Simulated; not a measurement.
# TiO2 (Baddeleyite): field gradients as cell or settings change, part 3 of 4

Aim: follow the field gradients at the nuclei of TiO2 (Baddeleyite) through further changes. The cell is a COD entry. Its positions were relaxed in an earlier run. Planned: z stretched by -3 %, ions relaxed; z stretched by -2 %, ions relaxed; z stretched by -1 %, ions relaxed; z stretched by +1 %, ions relaxed.

DFT, PBE, plane-wave PAW, default files, scalar-relativistic. Earlier steps stand in the parts before.

### Step 4. Z stretched by -1 %, ions relaxed

input.yaml: that of step 3 with these lines changed.

```diff
@@ -4,3 +4,3 @@
     - [0.0, 4.849, 0.0]
-    - [-0.7081993865, 0.0, 4.5890952162]
+    - [-0.7081993865, 0.0, 4.6359227184]
   atoms:
@@ -32,2 +32,6 @@
     contact_densities: true
+  write_density: true
+  write_potential: true
+  elf: true
+  volumetric_format: npy
 relax:
```

Launch:

```console
$ dft run input.yaml --threads 4 --pin off --max-ram 8192MiB --backend cpu --events-out ev --progress --plain --runs-dir out
```

Output:

```text
Warning: output.stress: scf.convergence.dr2_threshold = 1e-7 eV (the SCF's general default) is looser than the 1.2e-9 eV advised for a printed stress (1e-10 eV for each atom of the cell: 12). What an SCF threshold leaves in a stress goes as its square root, and in the free energy as the threshold itself, and one threshold admits the most on a small cell: of the crystals measured, under no hybrid functional and no lock of the moments, on runs that ended without the residual-converged pass, on stresses that held no estimate of that error, the worst erred by over 100 MPa in a component at 1e-7 eV an atom and by under 5 at 1e-10. Every solve of this run answers to scf.convergence.dr2_threshold, and the tensor of one is reported: a single SCF on the reported geometry and on this run's grids (its basis.xc_grid and basis.ecutrho_ratio typed), with scf.convergence.dr2_threshold at 1.2e-9 eV or tighter, prints it and tightens no other solve. Else set scf.convergence.dr2_threshold to 1.2e-9 eV or tighter. The threshold is an SCF's pass mark: one that does not reach it within its budget of iterations ends unconverged, or closes short of it on a stop that the run arms, and scf.convergence.dr2_threshold's page says what that costs each kind of run
Warning: RAYON_NUM_THREADS=4 ignored (pool sized by the plan → 4); use --threads N
Engine: dft, x86_64-unknown-linux-gnu
Pseudopotentials: kind: paw
Pseudopotential: Ti, paw, valence charge 12, recommended cutoff 420 eV (normal), Ti.paw
Pseudopotential: O, paw, valence charge 6, recommended cutoff 420 eV (normal), O.paw
Functional definition: PBE
  parameter kappa = 0.804
  parameter beta = 0.06672455060314922
  exchange = pbe_x(kappa = kappa, mu = beta*pi^2/3)
  correlation = pbe_c(beta = beta)
Crystal: 12 atoms, lattice volume = 103.159 Å³
Basis set: ecut = 420 eV, 2001 PW (Γ), exchange–correlation on 64×72×64 points (8 copies of the dense FFT grid, shifted against one another)
Bands: 60, of which v1, the nominal top of the filled ones, is band 48 counted from 1 (47 counted from 0)
Symmetry: 4 space group operations
Space group: P21/c (ITA 14), of the structure as read, at distance tolerance 4.7e-5 Å
k-points: 100 of 294
Non-local potential: Ti, projectors of the file, l = 0: 3, l = 1: 2, l = 2: 3, l = 3: 1
Non-local potential: O, projectors of the file, l = 0: 2, l = 1: 2, l = 2: 1
PAW form: soft (Blöchl's): semilocal exchange-correlation on the pseudo side does not see the compensation charge
PAW one-centre angular grid: Ti, 590 points (default); XC on 64 Gauss nodes
PAW one-centre angular grid: O, 110 points (default); XC on 64 Gauss nodes
Initial density: superposition of atomic densities (neutral atoms: chi_scale 0, normalization atom), corrected by the library's trained network
Initial wavefunctions: pseudopotential atomic-orbital guess
Functional: x = pbe(κ = 0.804, μ = 0.2195149727645171), c = pbe(β = 0.06672455060314922)
SCF iter   1: F=—  HF=-14552.837211 eV  |F-HF|=—  |Δ(HF+E_count)|=         —  Δρ=7.42e-3  dr2=3.60e-2  ethr=1.77e-3  ⟨swp⟩=5.7  Hψ=22676  notcnv=0  defer=2
preconditioner: auto → Resta (q_TF=auto, 2.696 Å⁻¹)  ε∞=4.8  [insulator: Δε(μ)=2.379 eV  Ē_g=17.535 eV  σ=0.020 eV  W_gap=1.00  n_scr=28 (ndim 8)  ℏωp=34.3 eV  f_vac=0.000  D(μ)=0.00/eV (n_scr^D=0)  ε∞_Penn≈4.8]
SCF iter   2: F=—  HF=-14552.836535 eV  |F-HF|=—  |Δ(HF+E_count)|=   6.77e-4  Δρ=3.27e-3  dr2=4.93e-3  ethr=3.75e-5  ⟨swp⟩=2.0  Hψ=7486  notcnv=0  defer=614
SCF iter   3: F=—  HF=-14552.838390 eV  |F-HF|=—  |Δ(HF+E_count)|=   1.86e-3  Δρ=7.62e-4  dr2=2.64e-4  ethr=5.14e-6  ⟨swp⟩=2.0  Hψ=8357  notcnv=0  defer=614
SCF iter   4: F=—  HF=-14552.838562 eV  |F-HF|=—  |Δ(HF+E_count)|=   1.72e-4  Δρ=1.02e-4  dr2=1.23e-5  ethr=2.75e-7  ⟨swp⟩=2.1  Hψ=8927  notcnv=0  defer=614
iter 5 did not close the SCF: its close was put off for the readings that it lacked (scf_convergence_deferred on its scf_iter line)
SCF iter   5: F=-14552.838564 eV  HF=-14552.838566 eV  |F-HF|=1.25e-6  |Δ(HF+E_count)|=   3.11e-6  Δρ=5.34e-5  dr2=2.09e-6  ethr=1.28e-8  ⟨swp⟩=2.8  Hψ=9776  notcnv=0  defer=614
SCF iter   6: F=-14552.838565 eV  HF=-14552.838565 eV  |F-HF|=3.34e-8  |Δ(HF+E_count)|=   2.68e-7  Δρ=1.00e-5  dr2=9.52e-8  ethr=2.18e-9  ⟨swp⟩=7.0  Hψ=38870  notcnv=0
SCF 1 converged in 6 iterations: F = -14552.838565 eV  dr2 = 9.52e-8
relax step   1: F+E_penalty+E_count = -14552.83856529 eV  Δ(F+E_penalty+E_count) = +0.000e0 eV  max|allowed force component| = 9.402e-2 eV/Å  Δτ_max = 0.0000 Å  (6 SCF iters, dr2 threshold 1.00e-5 eV, accepted)
Initial density: handed on by an earlier stage of this run
Initial wavefunctions: those handed on with the density
iter 1 solved again at ethr=3.26e-7 eV; its pass at ethr=3.10e-3 eV (dr2=3.13e-4 eV) is discarded
SCF iter   1: F=—  HF=-14552.841170 eV  |F-HF|=—  |Δ(HF+E_count)|=         —  Δρ=7.01e-4  dr2=3.33e-4  ethr=3.26e-7  ⟨swp⟩=2.0  Hψ=16800  notcnv=0  defer=608
preconditioner: auto → Resta (q_TF=auto, 2.696 Å⁻¹)  ε∞=4.8  [insulator: Δε(μ)=2.431 eV  Ē_g=17.560 eV  σ=0.020 eV  W_gap=1.00  n_scr=28 (ndim 8)  ℏωp=34.3 eV  f_vac=0.000  D(μ)=0.00/eV (n_scr^D=0)  ε∞_Penn≈4.8]
SCF iter   2: F=—  HF=-14552.841190 eV  |F-HF|=—  |Δ(HF+E_count)|=   1.99e-5  Δρ=3.78e-4  dr2=9.82e-5  ethr=3.26e-7  ⟨swp⟩=2.0  Hψ=8333  notcnv=0  defer=608
SCF iter   3: F=—  HF=-14552.841179 eV  |F-HF|=—  |Δ(HF+E_count)|=   1.15e-5  Δρ=7.68e-5  dr2=4.72e-6  ethr=1.02e-7  ⟨swp⟩=2.0  Hψ=8045  notcnv=0  defer=608
iter 4 did not close the SCF: its close was put off for the readings that it lacked (scf_convergence_deferred on its scf_iter line)
SCF iter   4: F=-14552.841179 eV  HF=-14552.841179 eV  |F-HF|=1.12e-7  |Δ(HF+E_count)|=   2.22e-7  Δρ=1.77e-5  dr2=2.06e-7  ethr=4.92e-9  ⟨swp⟩=2.0  Hψ=7646  notcnv=0  defer=608
iter 5 did not close the SCF: its close was put off for the readings that it lacked (scf_convergence_deferred on its scf_iter line)
SCF iter   5: F=-14552.841179 eV  HF=-14552.841179 eV  |F-HF|=6.34e-9  |Δ(HF+E_count)|=   1.40e-7  Δρ=4.22e-6  dr2=1.34e-8  ethr=2.15e-10  ⟨swp⟩=2.0  Hψ=8255  notcnv=0  defer=608
SCF iter   6: F=-14552.841179 eV  HF=-14552.841179 eV  |F-HF|=6.37e-11  |Δ(HF+E_count)|=   9.93e-9  Δρ=1.39e-6  dr2=1.59e-9  ethr=1.40e-11  ⟨swp⟩=5.1  Hψ=32090  notcnv=0
SCF 2 converged in 6 iterations: F = -14552.841179 eV  dr2 = 1.59e-9
relax step   2: F+E_penalty+E_count = -14552.84117890 eV  Δ(F+E_penalty+E_count) = -2.614e-3 eV  max|allowed force component| = 5.860e-2 eV/Å  Δτ_max = 0.0085 Å  (6 SCF iters, dr2 threshold 5.53e-7 eV, accepted)
SCF iter   1: F=—  HF=-14552.843376 eV  |F-HF|=—  |Δ(HF+E_count)|=         —  Δρ=1.16e-3  dr2=9.45e-4  ethr=9.89e-6  ⟨swp⟩=2.1  Hψ=11506  notcnv=0  defer=607
preconditioner: auto → Resta (q_TF=auto, 2.696 Å⁻¹)  ε∞=4.8  [insulator: Δε(μ)=2.455 eV  Ē_g=17.551 eV  σ=0.020 eV  W_gap=1.00  n_scr=28 (ndim 8)  ℏωp=34.3 eV  f_vac=0.000  D(μ)=0.00/eV (n_scr^D=0)  ε∞_Penn≈4.8]
SCF iter   2: F=—  HF=-14552.843227 eV  |F-HF|=—  |Δ(HF+E_count)|=   1.48e-4  Δρ=6.64e-4  dr2=3.31e-4  ethr=9.85e-7  ⟨swp⟩=1.0  Hψ=6900  notcnv=0  defer=607
SCF iter   3: F=—  HF=-14552.843172 eV  |F-HF|=—  |Δ(HF+E_count)|=   5.53e-5  Δρ=1.15e-4  dr2=7.10e-6  ethr=3.44e-7  ⟨swp⟩=2.0  Hψ=8184  notcnv=0  defer=607
SCF iter   4: F=—  HF=-14552.843237 eV  |F-HF|=—  |Δ(HF+E_count)|=   6.46e-5  Δρ=3.09e-5  dr2=7.29e-7  ethr=7.40e-9  ⟨swp⟩=2.0  Hψ=7996  notcnv=0  defer=607
iter 5 did not close the SCF: its close was put off for the readings that it lacked (scf_convergence_deferred on its scf_iter line)
SCF iter   5: F=-14552.843237 eV  HF=-14552.843237 eV  |F-HF|=2.25e-8  |Δ(HF+E_count)|=   3.94e-7  Δρ=7.45e-6  dr2=3.54e-8  ethr=7.59e-10  ⟨swp⟩=2.0  Hψ=7922  notcnv=0  defer=607
SCF iter   6: F=-14552.843237 eV  HF=-14552.843237 eV  |F-HF|=1.67e-10  |Δ(HF+E_count)|=   2.90e-8  Δρ=2.26e-6  dr2=4.23e-9  ethr=3.69e-11  ⟨swp⟩=6.0  Hψ=35183  notcnv=0
SCF 3 converged in 6 iterations: F = -14552.843237 eV  dr2 = 4.23e-9
relax step   3: F+E_penalty+E_count = -14552.84323694 eV  Δ(F+E_penalty+E_count) = -2.058e-3 eV  max|allowed force component| = 3.861e-2 eV/Å  Δτ_max = 0.0146 Å  (6 SCF iters, accepted)
[... 10 lines left out ...]
relax step   4: F+E_penalty+E_count = -14552.84354659 eV  Δ(F+E_penalty+E_count) = -3.096e-4 eV  max|allowed force component| = 2.906e-2 eV/Å  Δτ_max = 0.0037 Å  (6 SCF iters, dr2 threshold 5.79e-7 eV, accepted)
SCF iter   1: F=—  HF=-14552.843663 eV  |F-HF|=—  |Δ(HF+E_count)|=         —  Δρ=3.16e-4  dr2=4.69e-5  ethr=9.64e-7  ⟨swp⟩=2.0  Hψ=11475  notcnv=0  defer=603
preconditioner: auto → Resta (q_TF=auto, 2.696 Å⁻¹)  ε∞=4.8  [insulator: Δε(μ)=2.481 eV  Ē_g=17.549 eV  σ=0.020 eV  W_gap=1.00  n_scr=28 (ndim 8)  ℏωp=34.3 eV  f_vac=0.000  D(μ)=0.00/eV (n_scr^D=0)  ε∞_Penn≈4.8]
SCF iter   2: F=—  HF=-14552.843717 eV  |F-HF|=—  |Δ(HF+E_count)|=   5.47e-5  Δρ=1.46e-4  dr2=8.22e-6  ethr=4.89e-8  ⟨swp⟩=2.0  Hψ=10038  notcnv=0  defer=603
SCF iter   3: F=—  HF=-14552.843717 eV  |F-HF|=—  |Δ(HF+E_count)|=   2.41e-7  Δρ=2.98e-5  dr2=4.05e-7  ethr=8.56e-9  ⟨swp⟩=2.1  Hψ=7893  notcnv=0  defer=603
iter 4 did not close the SCF: its close was put off for the readings that it lacked (scf_convergence_deferred on its scf_iter line)
SCF iter   4: F=-14552.843717 eV  HF=-14552.843717 eV  |F-HF|=6.82e-9  |Δ(HF+E_count)|=   9.02e-8  Δρ=4.89e-6  dr2=1.81e-8  ethr=4.21e-10  ⟨swp⟩=2.0  Hψ=7879  notcnv=0  defer=603
iter 5 did not close the SCF: its close was put off for the readings that it lacked (scf_convergence_deferred on its scf_iter line)
SCF iter   5: F=-14552.843717 eV  HF=-14552.843717 eV  |F-HF|=2.76e-10  |Δ(HF+E_count)|=   1.04e-8  Δρ=1.05e-6  dr2=8.91e-10  ethr=1.89e-11  ⟨swp⟩=2.0  Hψ=7897  notcnv=0  defer=603
SCF iter   6: F=-14552.843717 eV  HF=-14552.843717 eV  |F-HF|=2.18e-11  |Δ(HF+E_count)|=  4.82e-10  Δρ=2.98e-7  dr2=9.40e-11  ethr=1.00e-12  ⟨swp⟩=4.8  Hψ=29213  notcnv=0
SCF 5 converged in 6 iterations: F = -14552.843717 eV  dr2 = 9.40e-11
relax step   5: F+E_penalty+E_count = -14552.84371717 eV  Δ(F+E_penalty+E_count) = -1.706e-4 eV  max|allowed force component| = 1.861e-3 eV/Å  Δτ_max = 0.0018 Å  (6 SCF iters, accepted)
NSCF: frozen V_eff on 100 k-points
the band table was solved once a step of the walk had ended and its energy, with any forces and stress, was formed, with the checks that follow a solve (26478 applications of the Hamiltonian). They found nothing against the state; the energy, forces and stress were not computed again (output.eigenvalues in the input reference)
SCF converged after 6 iterations
Free energy (F): -14552.843717 eV
Harris-Foulkes:  -14552.843717 eV  (|F-HF|=2.18e-11)
Internal energy: -14552.843717 eV  (E = F + TS)
E sigma→0 (E₀):  -14552.843717 eV
Fermi energy:    13.462637 eV
--- Per-component energies (eV) ---
  E_band       = -475.176320
  E_kinetic    = 2527.129274
  E_local      = -5090.283280  (includes V_loc(G=0)·N_el)
  E_nonlocal   = 397.012046
  E_hartree    = 1954.888642
  E_xc         = -994.363369
  E_vxc        = -1260.578513  (∫ρ·V_xc dr)
  E_paw        = -5448.970865  (= ΣΔE_a)
  E_vpaw       = -958.253914  (= ΣTr[D̂ρ^β])
  E_aug_tail   = 0.020627  (compensation charges beyond the density's cutoff)
  E_ewald      = -7898.276792
  E_smearing   = -0.000000  (= −TS)
  E_closure    = 0.000000  (closes the sum)
  Σ components = -14552.843717   (vs F -14552.843717, Δ=0.00e0)
--- Forces (eV/Å), atoms counted from 1 ---
  atom   1  Ti    -0.00077279     0.00009091    -0.00106591
  atom   2  Ti     0.00077279     0.00009091     0.00106591
  atom   3  Ti     0.00077279    -0.00009091     0.00106591
  atom   4  Ti    -0.00077279    -0.00009091    -0.00106591
  atom   5  O     -0.00032841    -0.00082944    -0.00052094
  atom   6  O      0.00032841    -0.00082944     0.00052094
  atom   7  O      0.00032841     0.00082944     0.00052094
  atom   8  O     -0.00032841     0.00082944    -0.00052094
  atom   9  O      0.00186117     0.00137639     0.00039010
  atom  10  O     -0.00186117     0.00137639    -0.00039010
  atom  11  O     -0.00186117    -0.00137639    -0.00039010
  atom  12  O      0.00186117    -0.00137639     0.00039010
  max |Σ_I F_I| component: 0.00e0 eV/Å
--- Stress (GPa, compression-positive) ---
       29.812827      -0.000000       1.069325
       -0.000000      30.384679      -0.000000
        1.069325      -0.000000      31.656471
  P = ⅓ Tr σ = 30.6180 GPa (306.180 kbar)
--- PAW observables at the nuclei: V_zz in 10²¹ V/m², potentials from the cell's mean, atoms counted from 1 ---
  atom   1  Ti V_zz =    +4.381841   η = 0.7693   by run symmetry: allowed   C_q = +26.1703 MHz
            electrostatic potential = -2530.928210 V   contact ρ = 56791.628352 e/Å³
  atom   2  Ti V_zz =    +4.381841   η = 0.7693   by run symmetry: allowed   C_q = +26.1703 MHz
            electrostatic potential = -2530.928210 V   contact ρ = 56791.628352 e/Å³
  atom   3  Ti V_zz =    +4.381841   η = 0.7693   by run symmetry: allowed   C_q = +26.1703 MHz
            electrostatic potential = -2530.928210 V   contact ρ = 56791.628352 e/Å³
  atom   4  Ti V_zz =    +4.381841   η = 0.7693   by run symmetry: allowed   C_q = +26.1703 MHz
            electrostatic potential = -2530.928210 V   contact ρ = 56791.628352 e/Å³
  atom   5  O  V_zz =    -2.872722   η = 0.7781   by run symmetry: allowed   C_q = +1.7768 MHz
            electrostatic potential = -628.349624 V   contact ρ = 2157.560283 e/Å³
  atom   6  O  V_zz =    -2.872722   η = 0.7781   by run symmetry: allowed   C_q = +1.7768 MHz
            electrostatic potential = -628.349624 V   contact ρ = 2157.560283 e/Å³
  atom   7  O  V_zz =    -2.872722   η = 0.7781   by run symmetry: allowed   C_q = +1.7768 MHz
            electrostatic potential = -628.349624 V   contact ρ = 2157.560283 e/Å³
  atom   8  O  V_zz =    -2.872722   η = 0.7781   by run symmetry: allowed   C_q = +1.7768 MHz
            electrostatic potential = -628.349624 V   contact ρ = 2157.560283 e/Å³
  atom   9  O  V_zz =    -1.800356   η = 0.5638   by run symmetry: allowed   C_q = +1.1136 MHz
            electrostatic potential = -628.012218 V   contact ρ = 2157.117115 e/Å³
  atom  10  O  V_zz =    -1.800356   η = 0.5638   by run symmetry: allowed   C_q = +1.1136 MHz
            electrostatic potential = -628.012218 V   contact ρ = 2157.117115 e/Å³
  atom  11  O  V_zz =    -1.800356   η = 0.5638   by run symmetry: allowed   C_q = +1.1136 MHz
            electrostatic potential = -628.012218 V   contact ρ = 2157.117115 e/Å³
  atom  12  O  V_zz =    -1.800356   η = 0.5638   by run symmetry: allowed   C_q = +1.1136 MHz
            electrostatic potential = -628.012218 V   contact ρ = 2157.117115 e/Å³
--- Band table (eV; the first three rows and the last of 100) ---
  k-point 0: bands = ["-44.0876", "-44.0314", "-44.0214", "-44.0167", "-20.6766", "-20.6192", "-20.6056", "-20.4179", "-20.4161", "-20.3489", "-20.3204", "-20.2849", "-20.2662", "-20.2580", "-20.2062", "-20.1476", "-6.9245", "-5.1460", "-4.7433", "-4.5300", "-4.3020", "-4.2799", "-4.2504", "-4.1921", "5.9646", "6.2131", "6.6995", "6.8344", "7.0613", "7.2151", "8.0342", "8.2780", "8.4582", "8.7066", "8.7388", "9.4093", "9.5588", "10.0294", "10.1082", "10.2210", "10.2304", "10.7327", "11.1679", "11.2691", "11.4753", "11.9186", "12.0970", "12.2339", "14.8947", "15.1090", "15.3563", "15.5623", "15.7414", "16.3983", "16.4757", "16.4866", "16.4936", "17.2802", "17.3825", "17.4685"]
  k-point 1: bands = ["-44.0844", "-44.0324", "-44.0216", "-44.0188", "-20.6646", "-20.6109", "-20.5871", "-20.4508", "-20.3857", "-20.3734", "-20.3159", "-20.2971", "-20.2567", "-20.2520", "-20.2092", "-20.1693", "-6.8306", "-5.1135", "-4.8885", "-4.5419", "-4.2981", "-4.2803", "-4.2755", "-4.1686", "6.0613", "6.2009", "6.8939", "6.9820", "7.0536", "7.2792", "7.9777", "8.2903", "8.4028", "8.5077", "8.9933", "9.2413", "9.6428", "9.8290", "10.1136", "10.2096", "10.4576", "10.7968", "10.9737", "11.0613", "11.2454", "11.9312", "12.0650", "12.1739", "15.0057", "15.0958", "15.3400", "15.5184", "15.8190", "16.3869", "16.4469", "16.4745", "16.5943", "17.1148", "17.3454", "17.4429"]
  k-point 2: bands = ["-44.0754", "-44.0373", "-44.0223", "-44.0221", "-20.6296", "-20.5890", "-20.5406", "-20.4769", "-20.4361", "-20.3521", "-20.3201", "-20.3011", "-20.2498", "-20.2488", "-20.2234", "-20.2173", "-6.5634", "-5.2412", "-5.0213", "-4.6070", "-4.3221", "-4.3193", "-4.2374", "-4.1487", "6.2068", "6.2987", "7.0236", "7.2078", "7.4392", "7.6113", "7.8072", "8.2258", "8.3169", "8.5263", "9.1484", "9.1632", "9.2477", "9.9021", "10.0565", "10.0911", "10.5097", "10.5447", "10.7825", "10.8240", "10.8943", "11.9306", "12.0108", "12.0764", "15.0498", "15.2481", "15.2911", "15.3844", "16.0238", "16.3309", "16.4570", "16.4586", "16.7061", "16.9053", "17.3861", "17.4375"]
  k-point 99: bands = ["-44.0529", "-44.0529", "-44.0256", "-44.0256", "-20.6158", "-20.6158", "-20.5401", "-20.5401", "-20.3904", "-20.3904", "-20.3077", "-20.3077", "-20.2450", "-20.2450", "-20.2045", "-20.2045", "-5.7102", "-5.7102", "-4.7666", "-4.7666", "-4.5930", "-4.5930", "-4.1775", "-4.1775", "6.6072", "6.6072", "6.9929", "6.9929", "7.5534", "7.5534", "7.8388", "7.8388", "8.7012", "8.7012", "8.9364", "8.9364", "9.5476", "9.5476", "10.1115", "10.1115", "10.6836", "10.6836", "10.8956", "10.8956", "11.1583", "11.1583", "11.5318", "11.5318", "15.3258", "15.3258", "15.5470", "15.5470", "16.0614", "16.0614", "16.2792", "16.2792", "16.5336", "16.5336", "17.4098", "17.4098"]
--- Relaxed structure (5 steps of the walk, 5 accepted, 0 SCFs on fresh bases) ---
  F+E_penalty+E_count = -14552.84371717 eV   max|allowed force component| = 1.861e-3 eV/Å
  atoms:
    - { symbol: Ti, position: [0.278287783565547, 0.04592432726784122, 0.21095760026038624] }
    - { symbol: Ti, position: [0.7217122164344529, 0.5459243272678412, 0.28904239973961376] }
    - { symbol: Ti, position: [0.7217122164344529, 0.9540756727321585, 0.7890423997396137] }
    - { symbol: Ti, position: [0.27828778356554706, 0.4540756727321588, 0.7109576002603862] }
    - { symbol: O, position: [0.08680367921305199, 0.37662462807622865, 0.2986897319130967] }
    - { symbol: O, position: [0.913196320786948, 0.8766246280762285, 0.20131026808690322] }
    - { symbol: O, position: [0.9131963207869479, 0.6233753719237712, 0.7013102680869032] }
    - { symbol: O, position: [0.08680367921305199, 0.12337537192377135, 0.7986897319130967] }
    - { symbol: O, position: [0.43404459765394654, 0.7639883795840045, 0.4906352762538128] }
    - { symbol: O, position: [0.5659554023460533, 0.26398837958400445, 0.009364723746187274] }
    - { symbol: O, position: [0.5659554023460533, 0.23601162041599558, 0.5093647237461871] }
    - { symbol: O, position: [0.43404459765394665, 0.7360116204159957, 0.9906352762538128] }
--- Löwdin populations: 12 sites ---
  site symbol       q [e]
     0     Ti     10.7171
     1     Ti     10.7171
     2     Ti     10.7171
     3     Ti     10.7171
     4      O      6.5889
     5      O      6.5889
     6      O      6.5889
     7      O      6.5889
     8      O      6.6162
     9      O      6.6162
    10      O      6.6162
    11      O      6.6162
  spilling = 0.003241 (of n_electrons = 96.000000)
```

Wall time 12 s (4 threads of AMD EPYC 9R45 (Zen 5), shared host); peak memory 0.92 GiB.

The steps of the relaxation:

```
step  energy change (eV)  largest force component (eV/Å)
   1              0.0000                           0.094
   2             -0.0026                           0.059
   3             -0.0047                           0.039
   4             -0.0050                           0.029
   5             -0.0052                           0.002
```

Atom 7 and its like (O) moved farthest, 0.027 Å; the mean move was 0.012 Å.

State: gap on the mesh 2.48 eV, largest force 0.002 eV/Å, pressure 30.6 GPa.

Beside the values of step 2 (V_zz in 10²¹ V/m²):

```
site         atoms  V_zz, step 2  V_zz, step 4  η, step 2  η, step 4
  Ti    1, 2, 3, …          4.69          4.38       0.64       0.77
  O5    5, 6, 7, …         -2.95         -2.87       0.77       0.78
  O9  9, 10, 11, …         -2.13         -1.80       0.46       0.56
```

The sizes of the gradients above 0.15 moved by 7 % in the median, 16 % at the site that moves most (small gradients counted from 0.15; O9, -2.13 to -1.80).

Density in a lattice plane of the grid's cell (edges 4.59 and 4.85 Å, at 0.201 of the third edge), which holds Ti and O.

Ten even steps from '0' (0.07 e/Å³) to '9' (9.79 e/Å³):
```
2101245531000000002444
4100011110000000013676
4100000000000000013676
2100000000000000012344
1000000000000000001111
0000000000000000000000
0000000000000012211000
0000000000000135542000
0000000000000246652000
0000000000000135542000
1221000000000022321000
2332100000000000000001
2332100000000000000001
1121000000000000000000
0000000000000000000000
0000011100000000000000
0000244421000000000000
0001478752000000000000
0002699963100000000000
1002589862000000000111
```
Columns run along the first of these edges and rows up along the second, over one cell in 22 and 20 even steps from the bottom left corner. Atoms in the plane (fractional): Ti at (0.28, 0.05), O at (0.91, 0.88).

ELF in the same plane.

Ten even steps from ' ' (0.02) to '@' (0.83):
```
@@%%----**##**####==..        ::**@@@@@@%%%%
@@@@**::--==++++--..          --##@@@@**==**
@@@@%%--    ....  ........    ::##@@@@**==**
@@@@##--        ..::::::::..  ..++%%@@@@%%@@
@@%%++::      ....::----::..    ..==##@@@@@@
**==::        ....::----::....::::::--++**##
..              ..::::::..--++****++--..::::
  ......          ......::++########**::    
==****++--..            ::**##****##**--..::
%%@@@@@@##++::          ::++**######**::::++
@@@@@@@@@@##==..        ..--++****++--..==%%
@@@@@@@@@@%%++..      ......::--::::..::**@@
@@@@@@@@@@%%==..    ..::----::::..    ::##@@
@@@@@@@@%%++::    ..::--==++==--::    ::**%%
%%%%%%**==::..      ::--==++++==::..  ..--**
====--::::--====::....::--====--::        ::
  ....::++######**==....::--::..            
..  ..++**++--==##**--  ......      ..::--::
++::::++**::  ..++##==          ..--**##%%##
@@++::++##==::--**##--        ..==##@@@@@@@@
```
Columns run along the first of these edges and rows up along the second, over one cell in 22 and 20 even steps from the bottom left corner. Atoms in the plane (fractional): Ti at (0.28, 0.05), O at (0.91, 0.88).

Both are smooth fields of the valence electrons: close to the nuclei they are not physical.

Maxima of ELF outside the ion cores: 0.84 in the shell around O, 0.6 Å from O; 0.83 on the O–Ti line, 0.7 Å from O.

[end of part 3 of 4]
